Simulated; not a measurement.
Geometry optimisation, DFT PBE, scalar-relativistic, plane waves, PAW.

Input:

```yaml
crystal:
  lattice:
    - [7.12, 0.0, 0.0]
    - [0.0, 7.12, 0.0]
    - [0.0, 0.0, 7.12]
  atoms:
    - { symbol: Si, position: [0.0, 0.0, 0.0] }
    - { symbol: Si, position: [0.25, 0.25, 0.25] }
    - { symbol: O, position: [0.125, 0.125, 0.125] }
    - { symbol: O, position: [0.125, 0.375, 0.375] }
    - { symbol: O, position: [0.375, 0.375, 0.125] }
    - { symbol: O, position: [0.375, 0.125, 0.375] }
    - { symbol: Si, position: [0.5, 0.5, 0.0] }
    - { symbol: Si, position: [0.75, 0.75, 0.25] }
    - { symbol: O, position: [0.625, 0.625, 0.125] }
    - { symbol: O, position: [0.625, 0.875, 0.375] }
    - { symbol: O, position: [0.875, 0.875, 0.125] }
    - { symbol: O, position: [0.875, 0.625, 0.375] }
    - { symbol: Si, position: [0.5, 0.0, 0.5] }
    - { symbol: Si, position: [0.75, 0.25, 0.75] }
    - { symbol: O, position: [0.625, 0.125, 0.625] }
    - { symbol: O, position: [0.625, 0.375, 0.875] }
    - { symbol: O, position: [0.875, 0.375, 0.625] }
    - { symbol: O, position: [0.875, 0.125, 0.875] }
    - { symbol: Si, position: [0.0, 0.5, 0.5] }
    - { symbol: Si, position: [0.25, 0.75, 0.75] }
    - { symbol: O, position: [0.125, 0.625, 0.625] }
    - { symbol: O, position: [0.125, 0.875, 0.875] }
    - { symbol: O, position: [0.375, 0.875, 0.625] }
    - { symbol: O, position: [0.375, 0.625, 0.875] }
    - { symbol: Ga, position: [0.43381, 0.5598316, 0.5601872], spin: 1.0 }
magnetization:
  spin_polarized: true
basis:
  ecutwfc: 420.0
kpoints:
  mp_grid: { grid: [1, 1, 1] }
hamiltonian:
  xc: pbe
  pseudopotentials: { kind: paw, paw: { folder: soft_1 } }
scf:
  occupations: { method: fermi_dirac, width: 0.05 }
  lower_state_search: "off"
relax:
  f_tol: 0.08
  max_steps: 25
  adjacent_minimum: "off"
```

Launched with:

```bash
$ dft run input.yaml --threads 1 --pin off --max-ram 3072MiB --backend cpu --events-out ev --progress --plain --runs-dir out
```

Where does it end, and by what steps?

The forces met the threshold. The force dipped under the threshold on the way, but the program's further checks kept it going. Limits of this set-up: coarse k mesh. After 22 steps the energy has fallen by 6.341 eV; O23 moved furthest, 0.80 Å. Parted: Si20–Ga25 (2.32 → 3.20 Å).

```json
{"step": "0", "energy less start (eV)": "0.0000", "largest force component (eV/Å)": "3.406", "accepted": "yes"}
{"step": "1", "energy less start (eV)": "-0.8917", "largest force component (eV/Å)": "1.934", "accepted": "yes"}
{"step": "2", "energy less start (eV)": "-1.3552", "largest force component (eV/Å)": "0.834", "accepted": "yes"}
{"step": "3", "energy less start (eV)": "-1.5430", "largest force component (eV/Å)": "0.518", "accepted": "yes"}
{"step": "4", "energy less start (eV)": "-1.6070", "largest force component (eV/Å)": "0.457", "accepted": "yes"}
{"step": "5", "energy less start (eV)": "-1.6540", "largest force component (eV/Å)": "0.268", "accepted": "yes"}
{"step": "6", "energy less start (eV)": "-1.8460", "largest force component (eV/Å)": "0.699", "accepted": "yes"}
{"step": "7", "energy less start (eV)": "-2.6184", "largest force component (eV/Å)": "1.177", "accepted": "yes"}
{"step": "8", "energy less start (eV)": "-3.8777", "largest force component (eV/Å)": "1.216", "accepted": "yes"}
{"step": "9", "energy less start (eV)": "-4.6000", "largest force component (eV/Å)": "1.140", "accepted": "yes"}
{"step": "10", "energy less start (eV)": "-5.6772", "largest force component (eV/Å)": "0.766", "accepted": "yes"}
{"step": "11", "energy less start (eV)": "-6.0116", "largest force component (eV/Å)": "0.276", "accepted": "yes"}
{"step": "12", "energy less start (eV)": "-6.0951", "largest force component (eV/Å)": "0.232", "accepted": "yes"}
{"step": "13", "energy less start (eV)": "-6.1373", "largest force component (eV/Å)": "0.151", "accepted": "yes"}
{"step": "14", "energy less start (eV)": "-6.1771", "largest force component (eV/Å)": "0.091", "accepted": "yes"}
{"step": "15", "energy less start (eV)": "-6.2314", "largest force component (eV/Å)": "0.092", "accepted": "yes"}
{"step": "16", "energy less start (eV)": "-6.2587", "largest force component (eV/Å)": "0.238", "accepted": "yes"}
{"step": "17", "energy less start (eV)": "-6.2505", "largest force component (eV/Å)": "0.335", "accepted": "no"}
{"step": "18", "energy less start (eV)": "-6.2931", "largest force component (eV/Å)": "0.099", "accepted": "yes"}
{"step": "19", "energy less start (eV)": "-6.3165", "largest force component (eV/Å)": "0.053", "accepted": "yes"}
{"step": "20", "energy less start (eV)": "-6.3329", "largest force component (eV/Å)": "0.144", "accepted": "yes"}
{"step": "21", "energy less start (eV)": "-6.3257", "largest force component (eV/Å)": "0.171", "accepted": "no"}
{"step": "22", "energy less start (eV)": "-6.3408", "largest force component (eV/Å)": "0.025", "accepted": "yes"}
```

```xyz
25
Lattice="7.1200 0.0000 0.0000 0.0000 7.1200 0.0000 0.0000 0.0000 7.1200" Properties=species:S:1:pos:R:3
Si -0.211 -0.174 0.207
Si 1.522 2.016 1.491
O 0.222 1.176 1.015
O 1.017 3.305 2.363
O 2.355 2.571 0.210
O 2.513 1.096 2.386
Si 3.681 3.427 -0.195
Si 5.037 5.077 2.079
O 4.508 3.867 1.126
O 3.828 6.027 2.616
O 5.977 6.029 1.130
O 5.997 4.548 3.284
Si 3.390 0.229 3.443
Si 5.629 1.558 5.135
O 4.749 1.053 3.852
O 4.742 2.555 6.057
O 6.909 2.387 4.572
O 6.105 0.257 5.973
Si 0.196 3.717 3.722
Si 1.980 5.662 5.600
O 1.065 4.774 4.598
O 1.136 6.129 6.901
O 2.541 6.946 4.775
O 3.267 4.786 6.103
Ga 3.254 3.287 3.866
```

Whether the end is a true minimum wasn't checked by a vibrational analysis.

The run took 2.1 min on 1 thread of Intel(R) Xeon(R) Platinum 8259CL CPU @ 2.50GHz (Skylake/Cascade Lake) (shared host), peak memory 0.57 GiB.
